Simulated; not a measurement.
# N: energies, forces and stress near the listed structure, part 2 of 2

A set of self-consistent runs on N under random distortions, further strains and shifts, distortions that keep the symmetry, other functionals, to map its energy surface near the listed cell.

DFT PBE, scalar-relativistic, plane waves, PAW. The steps go on from the part before.

**6. A distortion that keeps the symmetry**

What differs from the listed cell: strain xx, yy, zz, yz, xz, xy = -3.3, -3.3, -4.8, +0.0, +0.0, +0.0 %; atoms moved by 0.06 Å root mean square, at most 0.06 Å.

input.yaml

```yaml
crystal:
  lattice:
    - [4.0285056303, 0.0, 0.0]
    - [-2.0142528152, 3.4887882152, 0.0]
    - [0.0, 0.0, 6.6676836005]
  atoms:
    - { symbol: "N", position: [0.33333333, 0.66666667, 0.3374941236] }
    - { symbol: "N", position: [0.33333333, 0.66666667, 0.1625058764] }
    - { symbol: "N", position: [0.66666667, 0.33333333, 0.8374941236] }
    - { symbol: "N", position: [0.66666667, 0.33333333, 0.6625058764] }
basis:
  ecutwfc: 420
kpoints:
  mp_grid: { grid: [6, 6, 4] }
hamiltonian:
  xc: pbe
scf:
  occupations: { method: gaussian, width: 0.02 }
output:
  forces: true
  stress: true
  eigenvalues: true
  populations: true
```

Started as:

```
$ dft run input.yaml --threads 1 --pin off --max-ram 1331MiB --backend cpu --events-out ev --progress --plain --runs-dir out
```

Log, cut to the lines that bear on the results:

```text
Warning: RAYON_NUM_THREADS=1 ignored (pool sized by the plan → 1); use --threads N
[...]
Pseudopotentials: kind: paw
Pseudopotential: N, paw, valence charge 5, recommended cutoff 420 eV (normal), N.paw
Functional definition: PBE
[...]
Crystal: 4 atoms, lattice volume = 93.712 Å³
Basis set: ecut = 420 eV, 1811 PW (Γ), exchange–correlation on 54×54×90 points (8 copies of the dense FFT grid, shifted against one another)
Bands: 14, of which v1, the nominal top of the filled ones, is band 10 counted from 1 (9 counted from 0)
Symmetry: 24 space group operations
Space group: P63/mmc (ITA 194), of the structure as read, at distance tolerance 4.5e-5 Å
k-points: 21 of 144
[...]
SCF iter   1: F=—  HF=-1535.524374 eV  |F-HF|=—  |Δ(HF+E_count)|=         —  Δρ=3.71e-3  dr2=1.26e-2  ethr=1.77e-3  ⟨swp⟩=5.4  Hψ=1607  notcnv=0
[...]
SCF converged after 6 iterations
Free energy (F): -1535.527142 eV
[...]
E sigma→0 (E₀):  -1535.527142 eV
Fermi energy:    -2.174972 eV
[...]
--- Forces (eV/Å), atoms counted from 1 ---
  atom   1  N      0.00000000     0.00000000    -7.28523373
  atom   2  N      0.00000000     0.00000000     7.28523373
  atom   3  N     -0.00000000    -0.00000000    -7.28523373
  atom   4  N     -0.00000000    -0.00000000     7.28523373
[...]
--- Stress (GPa, compression-positive) ---
        0.609515      -0.000000       0.000000
       -0.000000       0.609515      -0.000000
        0.000000      -0.000000     -28.019155
  P = ⅓ Tr σ = -8.9334 GPa (-89.334 kbar)
--- Band table (eV; the first three rows and the last of 21) ---
  k-point 0: bands = ["-22.8963", "-22.8373", "-10.1923", "-9.1470", "-6.6774", "-6.6512", "-6.6512", "-6.4782", "-6.4782", "-5.1828", "1.6214", "1.6214", "2.2185", "2.2185"]
[...]
--- Löwdin populations: 4 sites ---
  site symbol       q [e]
     0      N      4.9229
     1      N      4.9229
     2      N      4.9229
     3      N      4.9229
  spilling = 0.015412 (of n_electrons = 20.000000)
```

Wall time 3.4 s (1 thread of an x86-64 CPU, shared host); peak memory 0.34 GiB.

By site:

| atom | Löwdin electrons |
| --- | --- |
| N1 | 4.92 |
| N2 | 4.92 |
| N3 | 4.92 |
| N4 | 4.92 |

The Löwdin counts miss 0.31 of the 20 electrons, which the atomic orbitals do not span, so they are no charges.

**7. Functional and cell changed: LDA**

The change: strain xx, yy, zz, yz, xz, xy = +2.0, +2.0, -7.0, +0.0, +0.0, +0.0 %; atoms moved by 0.06 Å root mean square, at most 0.06 Å.

input.yaml

```yaml
crystal:
  lattice:
    - [4.2505774668, 0.0, 0.0]
    - [-2.1252887334, 3.681108067, 0.0]
    - [0.0, 0.0, 6.5155832643]
  atoms:
    - { symbol: "N", position: [0.33333333, 0.66666667, 0.3203659564] }
    - { symbol: "N", position: [0.33333333, 0.66666667, 0.1796340436] }
    - { symbol: "N", position: [0.66666667, 0.33333333, 0.8203659564] }
    - { symbol: "N", position: [0.66666667, 0.33333333, 0.6796340436] }
basis:
  ecutwfc: 420
kpoints:
  mp_grid: { grid: [6, 6, 4] }
hamiltonian:
  xc: lda
scf:
  occupations: { method: gaussian, width: 0.02 }
output:
  forces: true
  stress: true
  eigenvalues: true
```

Started as:

```
$ dft run input.yaml --threads 1 --pin off --max-ram 1331MiB --backend cpu --events-out ev --progress --plain --runs-dir out
```

Log, cut to the lines that bear on the results:

```text
Warning: RAYON_NUM_THREADS=1 ignored (pool sized by the plan → 1); use --threads N
[...]
[... 2 set-up lines as earlier in the session ...]
Functional definition: SPW92
[...]
Crystal: 4 atoms, lattice volume = 101.948 Å³
Basis set: ecut = 420 eV, 1959 PW (Γ)
Bands: 14, of which v1, the nominal top of the filled ones, is band 10 counted from 1 (9 counted from 0)
[... 2 set-up lines as earlier in the session ...]
k-points: 21 of 144
[...]
SCF iter   1: F=—  HF=-1487.150872 eV  |F-HF|=—  |Δ(HF+E_count)|=         —  Δρ=6.63e-3  dr2=2.05e-2  ethr=1.77e-3  ⟨swp⟩=5.2  Hψ=1610  notcnv=0
[...]
SCF iter   6: F=-1487.204579 eV  HF=-1487.204579 eV  |F-HF|=1.58e-9  |Δ(HF+E_count)|=   6.60e-9  Δρ=4.83e-6  dr2=2.49e-8  ethr=5.00e-10  ⟨swp⟩=5.9  Hψ=1349  notcnv=0
[...]
SCF converged after 6 iterations
Free energy (F): -1487.204579 eV
[...]
E sigma→0 (E₀):  -1487.204579 eV
Fermi energy:    -1.699222 eV
[...]
--- Forces (eV/Å), atoms counted from 1 ---
  atom   1  N     -0.00000000     0.00000000    51.36122015
  atom   2  N     -0.00000000     0.00000000   -51.36122015
  atom   3  N      0.00000000    -0.00000000    51.36122015
  atom   4  N      0.00000000    -0.00000000   -51.36122015
[...]
--- Stress (GPa, compression-positive) ---
       -0.218764      -0.000000       0.000000
        0.000000      -0.218764       0.000000
        0.000000       0.000000     147.479701
  P = ⅓ Tr σ = 49.0141 GPa (490.141 kbar)
--- Band table (eV; the first three rows and the last of 21) ---
  k-point 0: bands = ["-27.1110", "-27.0945", "-9.9044", "-9.9044", "-9.8191", "-9.8191", "-8.8756", "-7.9573", "-7.4167", "-6.2067", "3.8627", "4.0000", "4.0000", "4.6459"]
[...]
```

Run time: 3.1 s. Hardware: 1 thread of an x86-64 CPU, shared host; peak memory 0.33 GiB.

**8. A distortion of lower symmetry**

Against the listed cell: strain xx, yy, zz, yz, xz, xy = -6.2, -6.2, +2.8, +0.0, +0.0, +0.0 %; atoms moved by 0.06 Å root mean square, at most 0.08 Å.

input.yaml

```yaml
crystal:
  lattice:
    - [3.9095728059, 0.0, 0.0]
    - [-1.954786403, 3.3857893679, 0.0]
    - [0.0, 0.0, 7.2033626289]
  atoms:
    - { symbol: "N", position: [0.33333333, 0.66666667, 0.3400566119] }
    - { symbol: "N", position: [0.33333333, 0.66666667, 0.1599433881] }
    - { symbol: "N", position: [0.66666667, 0.33333333, 0.833714019] }
    - { symbol: "N", position: [0.66666667, 0.33333333, 0.666285981] }
basis:
  ecutwfc: 420
kpoints:
  mp_grid: { grid: [6, 6, 4] }
hamiltonian:
  xc: pbe
scf:
  occupations: { method: gaussian, width: 0.02 }
output:
  forces: true
  stress: true
  eigenvalues: true
```

Started as:

```
$ dft run input.yaml --threads 1 --pin off --max-ram 1331MiB --backend cpu --events-out ev --progress --plain --runs-dir out
```

Log, cut to the lines that bear on the results:

```text
Warning: RAYON_NUM_THREADS=1 ignored (pool sized by the plan → 1); use --threads N
[...]
[... 3 set-up lines as earlier in the session ...]
[...]
Crystal: 4 atoms, lattice volume = 95.351 Å³
Basis set: ecut = 420 eV, 1909 PW (Γ), exchange–correlation on 54×54×100 points (8 copies of the dense FFT grid, shifted against one another)
Bands: 14, of which v1, the nominal top of the filled ones, is band 10 counted from 1 (9 counted from 0)
[... 1 set-up line as earlier in the session ...]
Space group: P-6m2 (ITA 187), of the structure as read, at distance tolerance 4.6e-5 Å
k-points: 21 of 144 (time reversal used)
[...]
SCF iter   1: F=—  HF=-1533.716018 eV  |F-HF|=—  |Δ(HF+E_count)|=         —  Δρ=2.86e-3  dr2=7.86e-3  ethr=1.77e-3  ⟨swp⟩=5.4  Hψ=1617  notcnv=0
[...]
SCF iter   6: F=-1533.717138 eV  HF=-1533.717138 eV  |F-HF|=7.78e-9  |Δ(HF+E_count)|=   1.56e-7  Δρ=4.31e-6  dr2=4.41e-8  ethr=5.00e-10  ⟨swp⟩=5.3  Hψ=1312  notcnv=0
[...]
SCF converged after 6 iterations
Free energy (F): -1533.717138 eV
[...]
E sigma→0 (E₀):  -1533.717138 eV
Fermi energy:    -2.594279 eV
[...]
--- Forces (eV/Å), atoms counted from 1 ---
  atom   1  N     -0.00000000    -0.00000000   -14.12588902
  atom   2  N     -0.00000000    -0.00000000    14.12588902
  atom   3  N     -0.00000000     0.00000000   -10.19770375
  atom   4  N     -0.00000000     0.00000000    10.19770375
[...]
--- Stress (GPa, compression-positive) ---
        0.538455       0.000000       0.000000
       -0.000000       0.538455       0.000000
        0.000000       0.000000     -50.686260
  P = ⅓ Tr σ = -16.5364 GPa (-165.364 kbar)
--- Band table (eV; the first three rows and the last of 21) ---
  k-point 0: bands = ["-22.3930", "-21.0893", "-10.7894", "-9.7879", "-6.5790", "-6.3214", "-6.3214", "-5.6513", "-5.6513", "-5.2381", "0.6703", "0.6703", "1.5343", "1.5343"]
[...]
```

It took 4.6 s on 1 thread of an x86-64 CPU, shared host; peak memory 0.34 GiB.

**9. A distortion of lower symmetry**

The change: strain xx, yy, zz, yz, xz, xy = -1.9, -1.9, -3.4, +0.6, +0.1, +0.4 %; atoms moved by 0.06 Å root mean square, at most 0.06 Å.

input.yaml

```yaml
crystal:
  lattice:
    - [4.0888888338, 0.0155437784, 0.0038338542]
    - [-2.0309831099, 3.5323353032, 0.0187622388]
    - [0.0064455232, 0.0401444001, 6.7682898109]
  atoms:
    - { symbol: "N", position: [0.3361269527, 0.6543065631, 0.3267644972] }
    - { symbol: "N", position: [0.3478621859, 0.6794356349, 0.1735674944] }
    - { symbol: "N", position: [0.6521378141, 0.3205643651, 0.8264325056] }
    - { symbol: "N", position: [0.6638730473, 0.3456934369, 0.6732355028] }
basis:
  ecutwfc: 420
kpoints:
  mp_grid: { grid: [6, 6, 4] }
hamiltonian:
  xc: pbe
scf:
  occupations: { method: gaussian, width: 0.02 }
output:
  forces: true
  stress: true
  eigenvalues: true
```

Started as:

```
$ dft run input.yaml --threads 1 --pin off --max-ram 1331MiB --backend cpu --events-out ev --progress --plain --runs-dir out
```

Log, cut to the lines that bear on the results:

```text
Warning: RAYON_NUM_THREADS=1 ignored (pool sized by the plan → 1); use --threads N
[...]
[... 3 set-up lines as earlier in the session ...]
[...]
Crystal: 4 atoms, lattice volume = 97.967 Å³
Basis set: ecut = 420 eV, 1919 PW (Γ), exchange–correlation on 60×60×96 points (8 copies of the dense FFT grid, shifted against one another)
Bands: 14, of which v1, the nominal top of the filled ones, is band 10 counted from 1 (9 counted from 0)
Symmetry: 2 space group operations
Space group: P-1 (ITA 2), of the structure as read, at distance tolerance 4.6e-5 Å
k-points: 76 of 144
[...]
SCF iter   1: F=—  HF=-1535.389761 eV  |F-HF|=—  |Δ(HF+E_count)|=         —  Δρ=4.52e-3  dr2=1.80e-2  ethr=1.77e-3  ⟨swp⟩=5.2  Hψ=5728  notcnv=0
[...]
SCF iter   6: F=-1535.414663 eV  HF=-1535.414663 eV  |F-HF|=6.83e-8  |Δ(HF+E_count)|=   4.01e-7  Δρ=1.34e-5  dr2=5.83e-8  ethr=5.00e-10  ⟨swp⟩=3.0  Hψ=4614  notcnv=0
[...]
SCF converged after 6 iterations
Free energy (F): -1535.414663 eV
[...]
E sigma→0 (E₀):  -1535.414663 eV
Fermi energy:    -1.861677 eV
[...]
--- Forces (eV/Å), atoms counted from 1 ---
  atom   1  N      0.02920360    -0.85794909    10.96955423
  atom   2  N     -0.04744487     0.85291233   -10.96992678
  atom   3  N      0.04744487    -0.85291233    10.96992678
  atom   4  N     -0.02920360     0.85794909   -10.96955423
[...]
--- Stress (GPa, compression-positive) ---
        0.379923      -0.054242       0.161829
       -0.054242       0.623446      -3.088705
        0.161828      -3.088706      37.801167
  P = ⅓ Tr σ = 12.9348 GPa (129.348 kbar)
--- Band table (eV; the first three rows and the last of 76) ---
  k-point 0: bands = ["-25.0556", "-25.0295", "-9.5022", "-8.6067", "-7.9887", "-7.9809", "-7.8917", "-7.8747", "-6.9636", "-5.7113", "2.8773", "2.9315", "3.3938", "3.4823"]
[...]
```

It took 8.8 s on 1 thread of an x86-64 CPU, shared host; peak memory 0.4 GiB.

**10. Summary of results**

This closing draws on all 2 parts.

| step | case | energy (meV/atom) | pressure (GPa) | largest force (eV/Å) | gap on the mesh (eV) |
| --- | --- | --- | --- | --- | --- |
| 2 | a change within a subgroup | +0.0 | -1.9 | 8.86 | 6.58 |
| 3 | a distortion that keeps the symmetry | +2467.7 | -19.8 | 14.73 | 3.19 |
| 4 | random moves and strain, cell strained | -58.0 | -2.6 | 7.49 | 6.81 |
| 5 | functional and cell changed: PBEsol | n/a | -1.6 | 1.63 | 6.98 |
| 6 | a distortion that keeps the symmetry | +6.2 | -8.9 | 7.29 | 6.02 |
| 7 | functional and cell changed: LDA | n/a | 49.0 | 51.36 | 9.01 |
| 8 | a distortion of lower symmetry | +458.7 | -16.5 | 14.13 | 5.29 |
| 9 | a distortion of lower symmetry | +34.3 | 12.9 | 11.00 | 7.70 |

Energies are counted from step 2, with the smearing taken to zero. Other atoms or functionals have another zero of energy (n/a). 

What this shows: Among the distorted cells of the listed formula and level the largest force, 14.73 eV/Å, comes in step 3, shared by 4 atoms. Among the distorted cells of the listed formula and level the gap runs from 3.19 eV to 7.70 eV. Where forces pass 15 eV/Å atoms stand far too close, the PAW spheres overlap strongly and those numbers are rough.

The gaps are Kohn-Sham values of a semilocal functional, not quasiparticle or optical gaps. Such gaps usually fall short of the measured ones.
